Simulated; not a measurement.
# SiGeN (quartet): wB97M-V, B2PLYP, RPA-PBE over vertical spin and charge gaps and displaced geometries, cc-pVDZ

Aim: run SiGeN (quartet) with these functionals over vertical spin and charge gaps and displaced geometries, and hold them against the top wave-function level at the same points.

Method: cc-pVDZ, all electrons in the functionals, frozen cores in the correlation of double hybrids and RPA; program: unnamed code, Gaussian basis.

To be run: wB97M-V, B2PLYP, RPA-PBE, at charge 0, quartet; charge 0, doublet; charge 0, sextet; charge 1, triplet; charge 1, quintet; displaced geometry v1; displaced geometry v2 (not every functional at every point).

23 further runs of the same task are left out: 10 that didn't finish, 13 set aside as unsound or not needed.

## 1. What is computed

The geometry is a PBE0/def2-TZVP stationary point (not a proven minimum). No spin-orbit coupling is included. The filled d shell of Ge may be among the frozen orbitals whatever the setting's name suggests; the logs give the count.

3 atoms, charge 0, spin multiplicity 4.

Atoms are counted from 1 here; the program's logs count them from 0.

Bond lengths: Ge1–Si2 2.316 Å, Si2–N3 1.660 Å. Angles: Ge1–Si2–N3 180.0°.

No dispersion term is added; wB97M-V holds VV10 nonlocal correlation.

The geometry shown and the zero of energy belong to the point charge 0, quartet. The yardstick, UCCSD(T), and other wave-function levels (R restricted, U unrestricted, valence and pair active spaces) come from earlier runs.

## 2. wB97M-V, charge 0, quartet

The input, in.yaml:

```yaml
crystal:
  periodic: [false, false, false]
  atoms:
    - {symbol: Ge, position_ang: [0.000000, 0.000000, 2.097500]}
    - {symbol: Si, position_ang: [0.000000, 0.000000, -0.218800]}
    - {symbol: N, position_ang: [0.000000, 0.000000, -1.878700]}
basis:
  gaussian: {orbitals: cc-pVDZ}
magnetization: {spin_polarized: true, initial_magnetization: 3}
hamiltonian: {xc: {name: wB97M-V}}
output: {orbitals: {seedname: orbitals}}
```

The run is started by

```console
$ dft run in.yaml --threads 1 --pin off --events-out ev --progress --plain --max-ram 2393MiB
```

What it wrote (excerpt; [...] marks lines left out):

```text
Functional definition: wB97M-V
  name "wB97M-V"
  cite "Mardirossian & Head-Gordon, J. Chem. Phys. 144, 214110 (2016) doi:10.1063/1.4952647"
  cite "Becke, J. Chem. Phys. 107, 8554 (1997) doi:10.1063/1.475007"
  cite "Vydrov & Van Voorhis, J. Chem. Phys. 133, 244103 (2010) doi:10.1063/1.3521275"
  # Of w^i u^j: cxij and so on, Table III.
[...]
  gx(w, u) = 1 - cx + cx01*u + cx10*w
  gss(w, u) = css00 + css04*u^4 + css10*w + css20*w^2 + css43*w^4*u^3
  gos(w, u) = cos00 + cos10*w + (cos20 + cos21*u)*w^2 + (cos60 + cos61*u)*w^6
[...]
      + integral(e_c_pw_mod_opposite_spin*gos(b97_w_opposite, b97_u_opposite)) + vv10(b, c)
650 factors; integrals over basis functions are off by at most 6.4e-4 eV
173 factors; integrals over basis functions are off by at most 8.9e-6 eV
[...]
mean field -65876.16339210 eV, -2420.9043521923 hartree, gradient 1.8e-5 eV, S^2 3.784113; 4 other end points of the search recorded, 0 dependent functions left out
reference -65876.16342203 eV, -2420.9043532923 hartree; 28, 25 occupied and 31, 34 virtual orbitals, 650 factors
Total energy: -65876.16342203 eV, -2420.9043532923 hartree
```

Run time: 37 s. Hardware: 1 thread of Arm Neoverse V1, shared host.

From the report: ⟨S²⟩ of the determinant 3.784 (pure quartet: 3.75).

## 3. wB97M-V, charge 0, doublet

in.yaml, as its differences from that of step 2:

```diff
@@ -8,4 +8,4 @@
   gaussian: {orbitals: cc-pVDZ}
-magnetization: {spin_polarized: true, initial_magnetization: 3}
+magnetization: {spin_polarized: true, initial_magnetization: 1}
 hamiltonian: {xc: {name: wB97M-V}}
-output: {orbitals: {seedname: orbitals}}
+output: {forces: true, orbitals: {seedname: orbitals}}
```

Same command.

What it wrote (excerpt; [...] marks lines left out):

```text
Functional definition: wB97M-V
  name "wB97M-V"
  cite "Mardirossian & Head-Gordon, J. Chem. Phys. 144, 214110 (2016) doi:10.1063/1.4952647"
  cite "Becke, J. Chem. Phys. 107, 8554 (1997) doi:10.1063/1.475007"
  cite "Vydrov & Van Voorhis, J. Chem. Phys. 133, 244103 (2010) doi:10.1063/1.3521275"
  # Of w^i u^j: cxij and so on, Table III.
[...]
  gx(w, u) = 1 - cx + cx01*u + cx10*w
  gss(w, u) = css00 + css04*u^4 + css10*w + css20*w^2 + css43*w^4*u^3
  gos(w, u) = cos00 + cos10*w + (cos20 + cos21*u)*w^2 + (cos60 + cos61*u)*w^6
[...]
      + integral(e_c_pw_mod_opposite_spin*gos(b97_w_opposite, b97_u_opposite)) + vv10(b, c)
650 factors; integrals over basis functions are off by at most 6.4e-4 eV
173 factors; integrals over basis functions are off by at most 8.9e-6 eV
[...]
mean field -65876.68688155 eV, -2420.9235900749 hartree, gradient 2.3e-5 eV, S^2 1.193035; 9 other end points of the search recorded, 0 dependent functions left out
[...]
reference -65876.68691188 eV, -2420.9235911895 hartree; 27, 26 occupied and 32, 33 virtual orbitals, 650 factors
Total energy: -65876.68691188 eV, -2420.9235911895 hartree
Atom 0 at     0.000000     0.000000     2.097500 Å, force     0.000000     0.000000     0.227571 eV/Å
Atom 1 at     0.000000     0.000000    -0.218800 Å, force    -0.000000     0.000000    -2.077218 eV/Å
Atom 2 at     0.000000     0.000000    -1.878700 Å, force     0.000000    -0.000000     1.849647 eV/Å
Dipole moment:    -0.000000    -0.000000     0.946697 e Å
```

It took 49 s on 1 thread of Arm Neoverse V1, shared host; peak memory 0.28 GiB.

From the report: ⟨S²⟩ of the determinant 1.193 (pure doublet: 0.75).

From charge 0, quartet: -50.5 kJ/mol.

## 4. wB97M-V, charge 0, sextet

in.yaml, as its differences from that of step 3:

```diff
@@ -8,4 +8,4 @@
   gaussian: {orbitals: cc-pVDZ}
-magnetization: {spin_polarized: true, initial_magnetization: 1}
+magnetization: {spin_polarized: true, initial_magnetization: 5}
 hamiltonian: {xc: {name: wB97M-V}}
-output: {forces: true, orbitals: {seedname: orbitals}}
+output: {orbitals: {seedname: orbitals}}
```

The command is unchanged.

What it wrote (excerpt; [...] marks lines left out):

```text
Functional definition: wB97M-V
  name "wB97M-V"
  cite "Mardirossian & Head-Gordon, J. Chem. Phys. 144, 214110 (2016) doi:10.1063/1.4952647"
  cite "Becke, J. Chem. Phys. 107, 8554 (1997) doi:10.1063/1.475007"
  cite "Vydrov & Van Voorhis, J. Chem. Phys. 133, 244103 (2010) doi:10.1063/1.3521275"
  # Of w^i u^j: cxij and so on, Table III.
[...]
  gx(w, u) = 1 - cx + cx01*u + cx10*w
  gss(w, u) = css00 + css04*u^4 + css10*w + css20*w^2 + css43*w^4*u^3
  gos(w, u) = cos00 + cos10*w + (cos20 + cos21*u)*w^2 + (cos60 + cos61*u)*w^6
[...]
      + integral(e_c_pw_mod_opposite_spin*gos(b97_w_opposite, b97_u_opposite)) + vv10(b, c)
650 factors; integrals over basis functions are off by at most 6.4e-4 eV
173 factors; integrals over basis functions are off by at most 8.9e-6 eV
[...]
mean field -65872.36282516 eV, -2420.7646839334 hartree, gradient 5.9e-6 eV, S^2 8.755936; 8 other end points of the search recorded, 0 dependent functions left out
reference -65872.36285434 eV, -2420.7646850059 hartree; 29, 24 occupied and 30, 35 virtual orbitals, 650 factors
Total energy: -65872.36285434 eV, -2420.7646850059 hartree
```

Run time: 56 s. Hardware: 1 thread of Arm Neoverse V1, shared host; peak memory 0.29 GiB.

From the report: ⟨S²⟩ of the determinant 8.756 (pure sextet: 8.75).

From charge 0, quartet: +366.7 kJ/mol.

## 5. wB97M-V, charge 1, triplet

in.yaml, as its differences from that of step 4:

```diff
@@ -8,4 +8,5 @@
   gaussian: {orbitals: cc-pVDZ}
-magnetization: {spin_polarized: true, initial_magnetization: 5}
+total_charge: 1
+magnetization: {spin_polarized: true, initial_magnetization: 2}
 hamiltonian: {xc: {name: wB97M-V}}
-output: {orbitals: {seedname: orbitals}}
+output: {forces: true, orbitals: {seedname: orbitals}}
```

Same command.

What it wrote (excerpt; [...] marks lines left out):

```text
Functional definition: wB97M-V
  name "wB97M-V"
  cite "Mardirossian & Head-Gordon, J. Chem. Phys. 144, 214110 (2016) doi:10.1063/1.4952647"
  cite "Becke, J. Chem. Phys. 107, 8554 (1997) doi:10.1063/1.475007"
  cite "Vydrov & Van Voorhis, J. Chem. Phys. 133, 244103 (2010) doi:10.1063/1.3521275"
  # Of w^i u^j: cxij and so on, Table III.
[...]
  gx(w, u) = 1 - cx + cx01*u + cx10*w
  gss(w, u) = css00 + css04*u^4 + css10*w + css20*w^2 + css43*w^4*u^3
  gos(w, u) = cos00 + cos10*w + (cos20 + cos21*u)*w^2 + (cos60 + cos61*u)*w^6
[...]
      + integral(e_c_pw_mod_opposite_spin*gos(b97_w_opposite, b97_u_opposite)) + vv10(b, c)
650 factors; integrals over basis functions are off by at most 6.4e-4 eV
173 factors; integrals over basis functions are off by at most 8.9e-6 eV
[...]
mean field -65867.98711219 eV, -2420.6038794478 hartree, gradient 4.7e-6 eV, S^2 2.089006; 6 other end points of the search recorded, 0 dependent functions left out
[...]
reference -65867.98714398 eV, -2420.6038806161 hartree; 27, 25 occupied and 32, 34 virtual orbitals, 650 factors
Total energy: -65867.98714398 eV, -2420.6038806161 hartree
Atom 0 at     0.000000     0.000000     2.097500 Å, force    -0.000000     0.000000     1.767761 eV/Å
Atom 1 at     0.000000     0.000000    -0.218800 Å, force    -0.000000     0.000000    -1.803798 eV/Å
Atom 2 at     0.000000     0.000000    -1.878700 Å, force     0.000000    -0.000000     0.036036 eV/Å
Dipole moment:    -0.000000    -0.000000     0.418579 e Å
```

Wall time 46 s (1 thread of Arm Neoverse V1, shared host).

From the report: ⟨S²⟩ of the determinant 2.089 (pure triplet: 2.00).

From charge 0, quartet: +788.9 kJ/mol.

## 6. wB97M-V, charge 1, quintet

in.yaml, as its differences from that of step 5:

```diff
@@ -9,4 +9,4 @@
 total_charge: 1
-magnetization: {spin_polarized: true, initial_magnetization: 2}
+magnetization: {spin_polarized: true, initial_magnetization: 4}
 hamiltonian: {xc: {name: wB97M-V}}
-output: {forces: true, orbitals: {seedname: orbitals}}
+output: {orbitals: {seedname: orbitals}}
```

Launched as before.

What it wrote (excerpt; [...] marks lines left out):

```text
Functional definition: wB97M-V
  name "wB97M-V"
  cite "Mardirossian & Head-Gordon, J. Chem. Phys. 144, 214110 (2016) doi:10.1063/1.4952647"
  cite "Becke, J. Chem. Phys. 107, 8554 (1997) doi:10.1063/1.475007"
  cite "Vydrov & Van Voorhis, J. Chem. Phys. 133, 244103 (2010) doi:10.1063/1.3521275"
  # Of w^i u^j: cxij and so on, Table III.
[...]
  gx(w, u) = 1 - cx + cx01*u + cx10*w
  gss(w, u) = css00 + css04*u^4 + css10*w + css20*w^2 + css43*w^4*u^3
  gos(w, u) = cos00 + cos10*w + (cos20 + cos21*u)*w^2 + (cos60 + cos61*u)*w^6
[...]
      + integral(e_c_pw_mod_opposite_spin*gos(b97_w_opposite, b97_u_opposite)) + vv10(b, c)
650 factors; integrals over basis functions are off by at most 6.4e-4 eV
173 factors; integrals over basis functions are off by at most 8.9e-6 eV
[...]
mean field -65866.86770526 eV, -2420.5627420018 hartree, gradient 1.5e-5 eV, S^2 6.013287; 2 other end points of the search recorded, 0 dependent functions left out
reference -65866.86773598 eV, -2420.5627431308 hartree; 28, 24 occupied and 31, 35 virtual orbitals, 650 factors
Total energy: -65866.86773598 eV, -2420.5627431308 hartree
```

It took 33 s on 1 thread of Arm Neoverse V1, shared host.

From the report: ⟨S²⟩ of the determinant 6.013 (pure quintet: 6.00).

From charge 0, quartet: +896.9 kJ/mol.

## 7. B2PLYP, charge 0, quartet

The input, in.yaml:

```yaml
crystal:
  periodic: [false, false, false]
  atoms:
    - {symbol: Ge, position_ang: [0.000000, 0.000000, 2.097500]}
    - {symbol: Si, position_ang: [0.000000, 0.000000, -0.218800]}
    - {symbol: N, position_ang: [0.000000, 0.000000, -1.878700]}
basis:
  gaussian: {orbitals: cc-pVDZ}
magnetization: {spin_polarized: true, initial_magnetization: 3}
hamiltonian: {xc: {name: B2PLYP}}
correlation: {electrons: outside_noble_gas}
```

The command is unchanged.

What it wrote (excerpt; [...] marks lines left out):

```text
Functional definition: B2PLYP
  name "B2PLYP"
  cite "Grimme, J. Chem. Phys. 124, 034108 (2006) doi:10.1063/1.2148954"
  cite "Becke, Phys. Rev. A 38, 3098 (1988) doi:10.1103/PhysRevA.38.3098"
  cite "Lee, Yang & Parr, Phys. Rev. B 37, 785 (1988) doi:10.1103/PhysRevB.37.785"
[...]
650 factors; integrals over basis functions are off by at most 6.4e-4 eV
[...]
mean field -65861.53962816 eV, -2420.3669387800 hartree, gradient 1.7e-6 eV, S^2 3.844064; 5 other end points of the search recorded, 0 dependent functions left out
20 core orbitals not correlated: weight in the atoms' cores, before any rotation towards them, 0.999 or more for the frozen orbitals, at most 0.000 for the correlated occupied ones
reference -65861.53975371 eV, -2420.3669433938 hartree; 8, 5 occupied and 31, 34 virtual orbitals, 650 factors
second order -9.29961769 eV of doubles, -0.00000000 eV of singles
Total energy: -65864.05065049 eV, -2420.4592171484 hartree
```

Wall time 15 s (1 thread of Arm Neoverse V1, shared host).

From the report: ⟨S²⟩ of the determinant 3.844 (pure quartet: 3.75).

## 8. B2PLYP, charge 0, doublet

in.yaml, as its differences from that of step 7:

```diff
@@ -8,3 +8,3 @@
   gaussian: {orbitals: cc-pVDZ}
-magnetization: {spin_polarized: true, initial_magnetization: 3}
+magnetization: {spin_polarized: true, initial_magnetization: 1}
 hamiltonian: {xc: {name: B2PLYP}}
```

The command is unchanged.

What it wrote (excerpt; [...] marks lines left out):

```text
Functional definition: B2PLYP
  name "B2PLYP"
  cite "Grimme, J. Chem. Phys. 124, 034108 (2006) doi:10.1063/1.2148954"
  cite "Becke, Phys. Rev. A 38, 3098 (1988) doi:10.1103/PhysRevA.38.3098"
  cite "Lee, Yang & Parr, Phys. Rev. B 37, 785 (1988) doi:10.1103/PhysRevB.37.785"
[...]
650 factors; integrals over basis functions are off by at most 6.4e-4 eV
[...]
mean field -65861.98378649 eV, -2420.3832612976 hartree, gradient 2.9e-6 eV, S^2 1.576766; 12 other end points of the search recorded, 0 dependent functions left out
20 core orbitals not correlated: weight in the atoms' cores, before any rotation towards them, 1.000 or more for the frozen orbitals, at most 0.000 for the correlated occupied ones
reference -65861.98391242 eV, -2420.3832659255 hartree; 7, 6 occupied and 32, 33 virtual orbitals, 650 factors
second order -9.95807010 eV of doubles, -0.00000000 eV of singles
Total energy: -65864.67259135 eV, -2420.4820730536 hartree
```

Run time: 22 s. Hardware: 1 thread of Arm Neoverse V1, shared host.

From the report: ⟨S²⟩ of the determinant 1.577 (pure doublet: 0.75). The determinant is far from a pure spin state, so its energy mixes those of several spin states (harmless only where they are near-degenerate, as at dissociation).

From charge 0, quartet: -60.0 kJ/mol.

## 9. B2PLYP, charge 0, sextet

in.yaml, as its differences from that of step 8:

```diff
@@ -8,3 +8,3 @@
   gaussian: {orbitals: cc-pVDZ}
-magnetization: {spin_polarized: true, initial_magnetization: 1}
+magnetization: {spin_polarized: true, initial_magnetization: 5}
 hamiltonian: {xc: {name: B2PLYP}}
```

Launched as before.

What it wrote (excerpt; [...] marks lines left out):

```text
Functional definition: B2PLYP
  name "B2PLYP"
  cite "Grimme, J. Chem. Phys. 124, 034108 (2006) doi:10.1063/1.2148954"
  cite "Becke, Phys. Rev. A 38, 3098 (1988) doi:10.1103/PhysRevA.38.3098"
  cite "Lee, Yang & Parr, Phys. Rev. B 37, 785 (1988) doi:10.1103/PhysRevB.37.785"
[...]
650 factors; integrals over basis functions are off by at most 6.4e-4 eV
[...]
mean field -65858.28899615 eV, -2420.2474802570 hartree, gradient 1.8e-6 eV, S^2 8.790791; 10 other end points of the search recorded, 0 dependent functions left out
20 core orbitals not correlated: weight in the atoms' cores, before any rotation towards them, 1.000 or more for the frozen orbitals, at most 0.000 for the correlated occupied ones
reference -65858.28912115 eV, -2420.2474848508 hartree; 9, 4 occupied and 30, 35 virtual orbitals, 650 factors
second order -7.06220397 eV of doubles, -0.00000000 eV of singles
Total energy: -65860.19591623 eV, -2420.3175582772 hartree
```

It took 28 s on 1 thread of Arm Neoverse V1, shared host.

From the report: ⟨S²⟩ of the determinant 8.791 (pure sextet: 8.75).

From charge 0, quartet: +371.9 kJ/mol.

## 10. B2PLYP, charge 1, triplet

in.yaml, as its differences from that of step 9:

```diff
@@ -8,3 +8,4 @@
   gaussian: {orbitals: cc-pVDZ}
-magnetization: {spin_polarized: true, initial_magnetization: 5}
+total_charge: 1
+magnetization: {spin_polarized: true, initial_magnetization: 2}
 hamiltonian: {xc: {name: B2PLYP}}
```

The command is unchanged.

What it wrote (excerpt; [...] marks lines left out):

```text
Functional definition: B2PLYP
  name "B2PLYP"
  cite "Grimme, J. Chem. Phys. 124, 034108 (2006) doi:10.1063/1.2148954"
  cite "Becke, Phys. Rev. A 38, 3098 (1988) doi:10.1103/PhysRevA.38.3098"
  cite "Lee, Yang & Parr, Phys. Rev. B 37, 785 (1988) doi:10.1103/PhysRevB.37.785"
[...]
650 factors; integrals over basis functions are off by at most 6.4e-4 eV
[...]
mean field -65853.61468264 eV, -2420.0757024037 hartree, gradient 1.5e-6 eV, S^2 2.461566; 14 other end points of the search recorded, 0 dependent functions left out
20 core orbitals not correlated: weight in the atoms' cores, before any rotation towards them, 1.000 or more for the frozen orbitals, at most 0.000 for the correlated occupied ones
reference -65853.61480524 eV, -2420.0757069092 hartree; 7, 5 occupied and 32, 34 virtual orbitals, 650 factors
second order -8.32439277 eV of doubles, -0.00000000 eV of singles
Total energy: -65855.86239129 eV, -2420.1583041731 hartree
```

Wall time 33 s (1 thread of Arm Neoverse V1, shared host).

From the report: ⟨S²⟩ of the determinant 2.462 (pure triplet: 2.00).

From charge 0, quartet: +790.0 kJ/mol.

## 11. B2PLYP, charge 1, quintet

in.yaml, as its differences from that of step 10:

```diff
@@ -9,3 +9,3 @@
 total_charge: 1
-magnetization: {spin_polarized: true, initial_magnetization: 2}
+magnetization: {spin_polarized: true, initial_magnetization: 4}
 hamiltonian: {xc: {name: B2PLYP}}
```

The command is unchanged.

What it wrote (excerpt; [...] marks lines left out):

```text
Functional definition: B2PLYP
  name "B2PLYP"
  cite "Grimme, J. Chem. Phys. 124, 034108 (2006) doi:10.1063/1.2148954"
  cite "Becke, Phys. Rev. A 38, 3098 (1988) doi:10.1103/PhysRevA.38.3098"
  cite "Lee, Yang & Parr, Phys. Rev. B 37, 785 (1988) doi:10.1103/PhysRevB.37.785"
[...]
650 factors; integrals over basis functions are off by at most 6.4e-4 eV
[...]
mean field -65852.83788481 eV, -2420.0471556101 hartree, gradient 3.8e-6 eV, S^2 6.027286; 7 other end points of the search recorded, 0 dependent functions left out
20 core orbitals not correlated: weight in the atoms' cores, before any rotation towards them, 0.999 or more for the frozen orbitals, at most 0.000 for the correlated occupied ones
reference -65852.83800345 eV, -2420.0471599701 hartree; 8, 4 occupied and 31, 35 virtual orbitals, 650 factors
second order -7.24309594 eV of doubles, -0.00000000 eV of singles
Total energy: -65854.79363936 eV, -2420.1190282640 hartree
```

Run time: 14 s. Hardware: 1 thread of Arm Neoverse V1, shared host.

From the report: ⟨S²⟩ of the determinant 6.027 (pure quintet: 6.00).

From charge 0, quartet: +893.2 kJ/mol.

## 12. B2PLYP, displaced geometry v1

The input, in.yaml:

```yaml
crystal:
  periodic: [false, false, false]
  atoms:
    - {symbol: Ge, position_ang: [-0.015433, -0.009008, 2.119140]}
    - {symbol: Si, position_ang: [-0.016266, -0.025151, -0.208313]}
    - {symbol: N, position_ang: [0.031698, 0.034159, -1.910827]}
basis:
  gaussian: {orbitals: cc-pVDZ}
magnetization: {spin_polarized: true, initial_magnetization: 3}
hamiltonian: {xc: {name: B2PLYP}}
correlation: {electrons: outside_noble_gas}
```

Same command.

What it wrote (excerpt; [...] marks lines left out):

```text
Functional definition: B2PLYP
  name "B2PLYP"
  cite "Grimme, J. Chem. Phys. 124, 034108 (2006) doi:10.1063/1.2148954"
  cite "Becke, Phys. Rev. A 38, 3098 (1988) doi:10.1103/PhysRevA.38.3098"
  cite "Lee, Yang & Parr, Phys. Rev. B 37, 785 (1988) doi:10.1103/PhysRevB.37.785"
[...]
650 factors; integrals over basis functions are off by at most 6.4e-4 eV
[...]
mean field -65861.53624915 eV, -2420.3668146036 hartree, gradient 2.0e-10 eV, S^2 3.877582; 5 other end points of the search recorded, 0 dependent functions left out
20 core orbitals not correlated: weight in the atoms' cores, before any rotation towards them, 0.999 or more for the frozen orbitals, at most 0.000 for the correlated occupied ones
reference -65861.53637432 eV, -2420.3668192036 hartree; 8, 5 occupied and 31, 34 virtual orbitals, 650 factors
second order -9.30407926 eV of doubles, -0.00000000 eV of singles
Total energy: -65864.04847572 eV, -2420.4591372273 hartree
```

Wall time 73 s (1 thread of Arm Neoverse V1, shared host).

From the report: ⟨S²⟩ of the determinant 3.878 (pure quartet: 3.75).

From charge 0, quartet: +0.2 kJ/mol.

## 13. B2PLYP, displaced geometry v2

The input, in.yaml:

```yaml
crystal:
  periodic: [false, false, false]
  atoms:
    - {symbol: Ge, position_ang: [0.084376, 0.005225, 2.092498]}
    - {symbol: Si, position_ang: [-0.080498, 0.013599, -0.212209]}
    - {symbol: N, position_ang: [-0.003878, -0.018825, -1.880289]}
basis:
  gaussian: {orbitals: cc-pVDZ}
magnetization: {spin_polarized: true, initial_magnetization: 3}
hamiltonian: {xc: {name: B2PLYP}}
correlation: {electrons: outside_noble_gas}
```

The command is unchanged.

What it wrote (excerpt; [...] marks lines left out):

```text
Functional definition: B2PLYP
  name "B2PLYP"
  cite "Grimme, J. Chem. Phys. 124, 034108 (2006) doi:10.1063/1.2148954"
  cite "Becke, Phys. Rev. A 38, 3098 (1988) doi:10.1103/PhysRevA.38.3098"
  cite "Lee, Yang & Parr, Phys. Rev. B 37, 785 (1988) doi:10.1103/PhysRevB.37.785"
[...]
650 factors; integrals over basis functions are off by at most 6.3e-4 eV
[...]
mean field -65861.53727883 eV, -2420.3668524435 hartree, gradient 2.7e-10 eV, S^2 3.853789; 5 other end points of the search recorded, 0 dependent functions left out
20 core orbitals not correlated: weight in the atoms' cores, before any rotation towards them, 0.999 or more for the frozen orbitals, at most 0.000 for the correlated occupied ones
reference -65861.53740382 eV, -2420.3668570369 hartree; 8, 5 occupied and 31, 34 virtual orbitals, 650 factors
second order -9.28767437 eV of doubles, -0.00000000 eV of singles
Total energy: -65864.04507590 eV, -2420.4590122861 hartree
```

Wall time 54 s (1 thread of Arm Neoverse V1, shared host).

From the report: ⟨S²⟩ of the determinant 3.854 (pure quartet: 3.75).

From charge 0, quartet: +0.5 kJ/mol.

[end of part 1 of 2]
